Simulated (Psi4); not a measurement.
# A workflow on HBr (hydrogen bromide)

We compute a structure relaxation (r2SCAN-D4/def2-SVP), then the harmonic vibrations of HBr (hydrogen bromide). 

The calculation is run with Psi4 1.11.

**The experiment to reproduce.**

NIST CCCBDB quotes, for the gas: dipole moment 0.83 D.

Huber and Herzberg, Constants of Diatomic Molecules quotes, for the gas: bond length 1.41444 Å; harmonic wavenumber 2648.97 cm⁻¹.

How close the calculation comes is told below.

### Step 1. The molecule

HBr: 2 atoms, total charge 0, spin state singlet. SMILES: `Br`. The coordinates come from a PBE0-D4/def2-TZVP relaxation. The run starts from this shape.

Bond lengths: Br1–H2 1.420 Å.

### Step 2. A geometry optimisation at r2SCAN-D4/def2-SVP (density fitting) (run 1)

Input file brh.dat:

```
memory 1.6 GB

molecule {
  Br    -0.603220     0.217960    -0.305050
  H      0.603220    -0.217960     0.305050
}

set geom_maxiter 60

energy_value, wavefunction = optimize("r2scan-d4/def2-SVP", return_wfn=True)
```

The run is started by

```console
$ psi4 -n 1 brh.dat brh.out
```

brh.out:

```text
[...]
  Running in c2v symmetry.
[...]
  Nuclear repulsion =   13.038750007487819
[...]
  Multiplicity = 1
[...]
  Nalpha       = 18
  Nbeta        = 18
[...]
    Number of basis functions: 37
[...]
   @DF-RKS iter   1: -2574.11571182176203   -1.13695e+00   6.53651e-02 ADIIS/DIIS
[...]
   @DF-RKS iter   6: -2574.43679882635843   -1.81899e-12   6.58190e-09 DIIS
[...]
    Orbital Energies [Eh]
    ---------------------
    Doubly Occupied:
       1A1  -482.163485     2A1   -62.278043     3A1   -56.074555
       1B1   -56.071023     1B2   -56.071023     4A1    -8.634531
       5A1    -6.444206     2B2    -6.430461     2B1    -6.430461
       6A1    -2.541104     3B2    -2.537171     3B1    -2.537171
       1A2    -2.527140     7A1    -2.527140     8A1    -0.752504
       9A1    -0.418285     4B1    -0.276796     4B2    -0.276796
[...]
  @DF-RKS Final Energy: -2574.43679882635843
   => Energetics <=
    Nuclear Repulsion Energy =             12.9958412348249226
    One-Electron Energy =               -3608.3722598669933177
    Two-Electron Energy =                1112.6268439022144321
    DFT Exchange-Correlation Energy =     -91.6871704596603223
    Empirical Dispersion Energy =          -0.0000536367445190
    VV10 Nonlocal Energy =                  0.0000000000000000
    Total Energy =                      -2574.4367988263584266
[...]
 Multipole Moments:
 ------------------------------------------------------------------------------------
     Multipole            Electronic (a.u.)      Nuclear  (a.u.)        Total (a.u.)
 ------------------------------------------------------------------------------------
 L = 1.  Multiply by 2.5417464519 to convert [e a0] to [Debye]
 Dipole X            :          0.0000000           -0.0000000           -0.0000000
 Dipole Y            :          0.0000000           -0.0000000           -0.0000000
 Dipole Z            :         -1.0350573            1.4706314            0.4355741
 Magnitude           :                                                    0.4355741
[...]
  -Total Gradient:
     Atom            X                  Y                   Z
    ------   -----------------  -----------------  -----------------
       1       -0.000000000000     0.000000000000     0.001248655080
       2        0.000000000000     0.000000000000     0.001264192788
[...]
    Final optimized geometry and variables:
    Molecular point group: c2v
    Full point group: C_inf_v
    Geometry (in Angstrom), charge = 0, multiplicity = 1:
    BR           0.000000000000    -0.000000000000    -0.017970533017
    H           -0.000000000000     0.000000000000     1.407193258906
    Psi4 run time: 0:00:06.38
[...]
```

The script printed:

```text
Optimizer: Optimization complete!
```

Run time: 7.5 s. Hardware: 1 thread of Intel Xeon 6975P-C (Granite Rapids), shared host; peak memory 0.32 GiB.

The path in brief:

```tsv
step	energy from the first frame kept (eV)	largest force (eV/Å)
0	0.0000	0.1858
1	0.0001	0.0982
2	0.0000	0.0650
```

After the run. Bond lengths: Br1–H2 1.425 Å.

### Step 3. The harmonic vibrations at r2SCAN-D4/def2-SVP (density fitting) (run 2)

Input file calc.inp:

```
memory 1600 mb

molecule molecule1 {
  0 1
  Br    -0.603270     0.217978    -0.305075
  H      0.607153    -0.219381     0.307039
}

set t 700.0
set rotational_symmetry_number 1

e, wfn = freq('r2scan-d4/def2-SVP', return_wfn=True)
```

The run is started by

```console
$ psi4 -n 1 calc.inp calc.out
```

calc.out, cut to the lines that bear on the results:

```text
[...]
  Running in c2v symmetry.
[...]
  Nuclear repulsion =   12.995846196832224
[...]
  Multiplicity = 1
[...]
  Nalpha       = 18
  Nbeta        = 18
[...]
    Number of basis functions: 37
[...]
   @DF-RKS iter   1: -2574.11544464791632   -1.13932e+00   6.53699e-02 DIIS/ADIIS
[...]
  Running in cs symmetry.
[...]
   @DF-RKS iter   9: -2574.43679882292145   -1.81899e-12   2.98141e-09 DIIS
[...]
  @DF-RKS Final Energy: -2574.43679882292145
   => Energetics <=
    Nuclear Repulsion Energy =             12.9958236901034265
    One-Electron Energy =               -3608.3722258848251840
    Two-Electron Energy =                1112.6268269636650530
    DFT Exchange-Correlation Energy =     -91.6871699551132764
    Empirical Dispersion Energy =          -0.0000536367511945
    VV10 Nonlocal Energy =                  0.0000000000000000
    Total Energy =                      -2574.4367988229214461
[...]
 Multipole Moments:
 ------------------------------------------------------------------------------------
     Multipole            Electronic (a.u.)      Nuclear  (a.u.)        Total (a.u.)
 ------------------------------------------------------------------------------------
 L = 1.  Multiply by 2.5417464519 to convert [e a0] to [Debye]
 Dipole X            :          0.0000000            0.0000000            0.0000000
 Dipole Y            :         -0.0019263            0.0027370            0.0008106
 Dipole Z            :         -1.0350570            1.4706308            0.4355738
 Magnitude           :                                                    0.4355745
[...]
  -Total Gradient:
     Atom            X                  Y                   Z
    ------   -----------------  -----------------  -----------------
       1        0.000000000000     0.000002322084     0.001247693924
       2        0.000000000000     0.000002354579     0.001265155036
[...]
  ==> Harmonic Vibrational Analysis <==
[...]
  Freq [cm^-1]                2653.2574
[...]
  IR activ [km/mol]            10.7036
[...]
  Total E_0, Enthalpy at 0 [K]                                                        -2574.43075426 [Eh]
[...]
  Total H, Enthalpy at  700.00 [K]                                                    -2574.42294360 [Eh]
[...]
  Total G, Gibbs energy at  700.00 [K]                                                -2574.48252672 [Eh]
[...]
```

Wall time 9.9 s (1 thread of Intel Xeon 6975P-C (Granite Rapids), shared host); peak memory 0.36 GiB.

### Step 4. Summary of results

```
                                                                         quantity             value
                               run 1, r2SCAN-D4/def2-SVP: total energy at the end    -2574.43680 Eh
                                         run 1, r2SCAN-D4/def2-SVP: dipole moment            1.11 D
                                           run 1, r2SCAN-D4/def2-SVP: HOMO energy          -7.53 eV
                                           run 1, r2SCAN-D4/def2-SVP: LUMO energy          -0.45 eV
                                         run 1, r2SCAN-D4/def2-SVP: HOMO–LUMO gap           7.08 eV
                                           run 1, r2SCAN-D4/def2-SVP: bond length           1.425 Å
                                     run 1, r2SCAN-D4/def2-SVP: dispersion energy      -0.14 kJ/mol
                                   run 2, r2SCAN-D4/def2-SVP: harmonic wavenumber         2653 cm⁻¹
                                     run 2, r2SCAN-D4/def2-SVP: zero-point energy       15.9 kJ/mol
run 2, r2SCAN-D4/def2-SVP: ideal-gas entropy at 700 K (symmetry number 1 as used)  53.4 cal/(mol K)
```

In words: The optimisation (run 1, r2SCAN-D4/def2-SVP) took 3 steps and changed the energy by +0.000 eV. The one mode (run 2, r2SCAN-D4/def2-SVP) is real, so the shape is a minimum at this level. The measured dipole moment is 0.83 D (NIST CCCBDB); the computed value is 0.28 D (33 %) too high. Experiment gives 2649 cm⁻¹ for the harmonic wavenumber (Huber and Herzberg, Constants of Diatomic Molecules), so the computed value is 4 cm⁻¹ (0.2 %) too high.
